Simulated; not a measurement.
# The first electron to leave Sg¹²⁺

Aim: remove one electron from each of the outer sub-shells of Sg¹²⁺ ([Hg] 5f(5/2: 6, 7/2: 6) 6p(1/2: 2, 3/2: 0)) in turn, let the ion relax, and find the cheapest removal. The parent's configuration is the lowest that an earlier search found at this level.

The numbers are computed with a radial shooting solver on a logarithmic mesh, Libxc functionals (Dirac Kohn-Sham, BLYP, spin-unpolarised, spherical densities, finite nucleus), except any that are marked as measured or tabulated.

3 further runs of the same task are left out: 3 set aside as unsound or not needed.

## (1) Starting point

- element: seaborgium (Z = 106)
- charge: +12
- electrons: 94
- configuration: [Hg] 5f(5/2: 6, 7/2: 6) 6p(1/2: 2, 3/2: 0)
- nuclear rms radius: 5.9666 fm

In the logs a row gives level, spin channel, occupation and eigenvalue; Etot, Ekin, Encl (electron-nucleus), Eh (Hartree) and Exc are energies, all in hartree; err is the last residual, it the number of iterations.

A shell typed twice in an input gives the lower j, then the higher j.

## (2) The parent, Sg¹²⁺

From an earlier run at this level the parent has E = -40706.264873 hartree and these outer levels (eV):

```
level  occupation  energy (eV)
5p3/2           4      -536.17
5d3/2           4      -401.32
5d5/2           6      -379.80
6s1/2           2      -274.39
6p1/2           2      -241.37
5f5/2           6      -223.24
5f7/2           6      -218.98
6p3/2           0      -207.28
```

## (3) Remove 5f7/2: [Hg] 5f(5/2: 6, 7/2: 5) 6p(1/2: 2, 3/2: 0)

Settings of this run:

```text
Z 106
configuration [Hg] 5f6 5f5 6p2 6p0
relativity Dirac
functional b88,lyp
spin unpolarised
j_filling energy
nucleus finite rms 5.9666 fm
c 137.035999084
```

Output:

```text
1s1/2   1   2.0000       -6076.93031689
2s1/2   1   2.0000       -1209.33045948
2p1/2   1   2.0000       -1175.17659993
2p3/2   1   4.0000        -882.19106730
3s1/2   1   2.0000        -324.92039132
3p1/2   1   2.0000        -308.56806284
3p3/2   1   4.0000        -238.62604540
3d3/2   1   4.0000        -212.97175417
3d5/2   1   6.0000        -200.22025573
4s1/2   1   2.0000         -95.71708485
4p1/2   1   2.0000         -87.89185589
4p3/2   1   4.0000         -68.40011950
4d3/2   1   4.0000         -56.14134882
4d5/2   1   6.0000         -52.81714879
4f5/2   1   6.0000         -36.68237288
4f7/2   1   8.0000         -35.72745568
5s1/2   1   2.0000         -29.48642169
5p1/2   1   2.0000         -26.10459527
5p3/2   1   4.0000         -20.72428524
5d3/2   1   4.0000         -15.75456329
5d5/2   1   6.0000         -14.95494422
5f5/2   1   6.0000          -9.15572877
5f7/2   1   5.0000          -8.99323587
6s1/2   1   2.0000         -10.93562758
6p1/2   1   2.0000          -9.69695674
6p3/2   1   0.0000          -8.37932602
Etot -40697.746886704444
Ekin 54916.12890731866
Encl -108977.89806976877
Eh 13985.54041688691
Exc -621.5181411412541
err 2.375622515994927e-09
it 15
```

E − E(parent) = 231.79 eV.

## (4) Remove 5f5/2: [Hg] 5f(5/2: 5, 7/2: 6) 6p(1/2: 2, 3/2: 0)

Settings, as their differences from step 3:

```diff
@@ -1,3 +1,3 @@
 Z 106
-configuration [Hg] 5f6 5f5 6p2 6p0
+configuration [Hg] 5f5 5f6 6p2 6p0
 relativity Dirac
```

Output:

```text
1s1/2   1   2.0000       -6076.94624972
2s1/2   1   2.0000       -1209.34696963
2p1/2   1   2.0000       -1175.19299257
2p3/2   1   4.0000        -882.20758518
3s1/2   1   2.0000        -324.93557663
3p1/2   1   2.0000        -308.58349801
3p3/2   1   4.0000        -238.64077102
3d3/2   1   4.0000        -212.98720798
3d5/2   1   6.0000        -200.23553995
4s1/2   1   2.0000         -95.72966909
4p1/2   1   2.0000         -87.90447228
4p3/2   1   4.0000         -68.41255772
4d3/2   1   4.0000         -56.15381404
4d5/2   1   6.0000         -52.82955988
4f5/2   1   6.0000         -36.69477194
4f7/2   1   8.0000         -35.73980022
5s1/2   1   2.0000         -29.49646431
5p1/2   1   2.0000         -26.11445028
5p3/2   1   4.0000         -20.73271187
5d3/2   1   4.0000         -15.76235585
5d5/2   1   6.0000         -14.96233471
5f5/2   1   5.0000          -9.16168201
5f7/2   1   6.0000          -8.99900464
6s1/2   1   2.0000         -10.93891403
6p1/2   1   2.0000          -9.69988495
6p3/2   1   0.0000          -8.38150734
Etot -40697.58430157158
Ekin 54915.687414698856
Encl -108976.24778025053
Eh 13984.472069373278
Exc -621.4960053931856
err 2.6928241945224554e-09
it 15
```

E − E(parent) = 236.21 eV.

## (5) Remove 6p1/2: [Hg] 5f(5/2: 6, 7/2: 6) 6p(1/2: 1, 3/2: 0)

Settings, as their differences from step 4:

```diff
@@ -1,3 +1,3 @@
 Z 106
-configuration [Hg] 5f5 5f6 6p2 6p0
+configuration [Hg] 5f6 5f6 6p1 6p0
 relativity Dirac
```

Output:

```text
1s1/2   1   2.0000       -6076.81968638
2s1/2   1   2.0000       -1209.16626962
2p1/2   1   2.0000       -1175.02341933
2p3/2   1   4.0000        -882.02312525
3s1/2   1   2.0000        -324.71635906
3p1/2   1   2.0000        -308.36679274
3p3/2   1   4.0000        -238.42080981
3d3/2   1   4.0000        -212.76813753
3d5/2   1   6.0000        -200.01500620
4s1/2   1   2.0000         -95.52024876
4p1/2   1   2.0000         -87.69499120
4p3/2   1   4.0000         -68.20619668
4d3/2   1   4.0000         -55.94648804
4d5/2   1   6.0000         -52.62289286
4f5/2   1   6.0000         -36.48297092
4f7/2   1   8.0000         -35.52852050
5s1/2   1   2.0000         -29.30828762
5p1/2   1   2.0000         -25.92867579
5p3/2   1   4.0000         -20.56361564
5d3/2   1   4.0000         -15.60256333
5d5/2   1   6.0000         -14.80823835
5f5/2   1   6.0000          -9.03140282
5f7/2   1   6.0000          -8.87172460
6s1/2   1   2.0000         -10.85833431
6p1/2   1   1.0000          -9.62751462
6p3/2   1   0.0000          -8.32716411
Etot -40697.01698570294
Ekin 54909.513324253494
Encl -108986.32222359235
Eh 14001.66758368546
Exc -621.8756700495437
err 5.025457570699394e-09
it 15
```

E − E(parent) = 251.65 eV.

## (6) Remove 6s1/2: [Xe] 4f14 5d10 5f(5/2: 6, 7/2: 6) 6s1 6p(1/2: 2, 3/2: 0)

Settings, as their differences from step 5:

```diff
@@ -1,3 +1,3 @@
 Z 106
-configuration [Hg] 5f6 5f6 6p1 6p0
+configuration [Xe] 4f14 5d10 5f6 5f6 6s1 6p2 6p0
 relativity Dirac
```

Output:

```text
1s1/2   1   2.0000       -6076.84233014
2s1/2   1   2.0000       -1209.19412624
2p1/2   1   2.0000       -1175.04964941
2p3/2   1   4.0000        -882.05098878
3s1/2   1   2.0000        -324.74684884
3p1/2   1   2.0000        -308.39695784
3p3/2   1   4.0000        -238.45150377
3d3/2   1   4.0000        -212.79877808
3d5/2   1   6.0000        -200.04578510
4s1/2   1   2.0000         -95.55219213
4p1/2   1   2.0000         -87.72686676
4p3/2   1   4.0000         -68.23812350
4d3/2   1   4.0000         -55.97845805
4d5/2   1   6.0000         -52.65486629
4f5/2   1   6.0000         -36.51500812
4f7/2   1   8.0000         -35.56056597
5s1/2   1   2.0000         -29.33942718
5p1/2   1   2.0000         -25.95966175
5p3/2   1   4.0000         -20.59359155
5d3/2   1   4.0000         -15.63161128
5d5/2   1   6.0000         -14.83676825
5f5/2   1   6.0000          -9.05690480
5f7/2   1   6.0000          -8.89686742
6s1/2   1   1.0000         -10.87714818
6p1/2   1   2.0000          -9.64486729
6p3/2   1   0.0000          -8.34092297
Etot -40695.78543383506
Ekin 54907.49869430529
Encl -108980.39460310919
Eh 13998.914586003335
Exc -621.8041110344922
err 5.890058034171887e-09
it 15
```

E − E(parent) = 285.16 eV.

## (7) Summary of results

```
        case                                       final configuration  Δ-SCF (eV)  −ε of the level emptied (eV)
remove 5f7/2                [Hg] 5f(5/2: 6, 7/2: 5) 6p(1/2: 2, 3/2: 0)      231.79                        218.98
remove 5f5/2                [Hg] 5f(5/2: 5, 7/2: 6) 6p(1/2: 2, 3/2: 0)      236.21                        223.24
remove 6p1/2                [Hg] 5f(5/2: 6, 7/2: 6) 6p(1/2: 1, 3/2: 0)      251.65                        241.37
remove 6s1/2  [Xe] 4f14 5d10 5f(5/2: 6, 7/2: 6) 6s1 6p(1/2: 2, 3/2: 0)      285.16                        274.39
```

What this shows: The 5f7/2 electron leaves first, at 231.79 eV; the next cheapest, 5f5/2, costs 236.21 eV. 5f7/2 is also the highest occupied level of the parent. NIST lists 251 eV (theoretical); its ground configuration differs from the one found lowest here for the parent and the ion. Spin polarisation and multiplet splitting are left out, so open shells lie too high by an amount that depends on their filling.

Cost: 5 timed runs behind this took 0.24 s of wall time each, on one thread (processor not recorded).
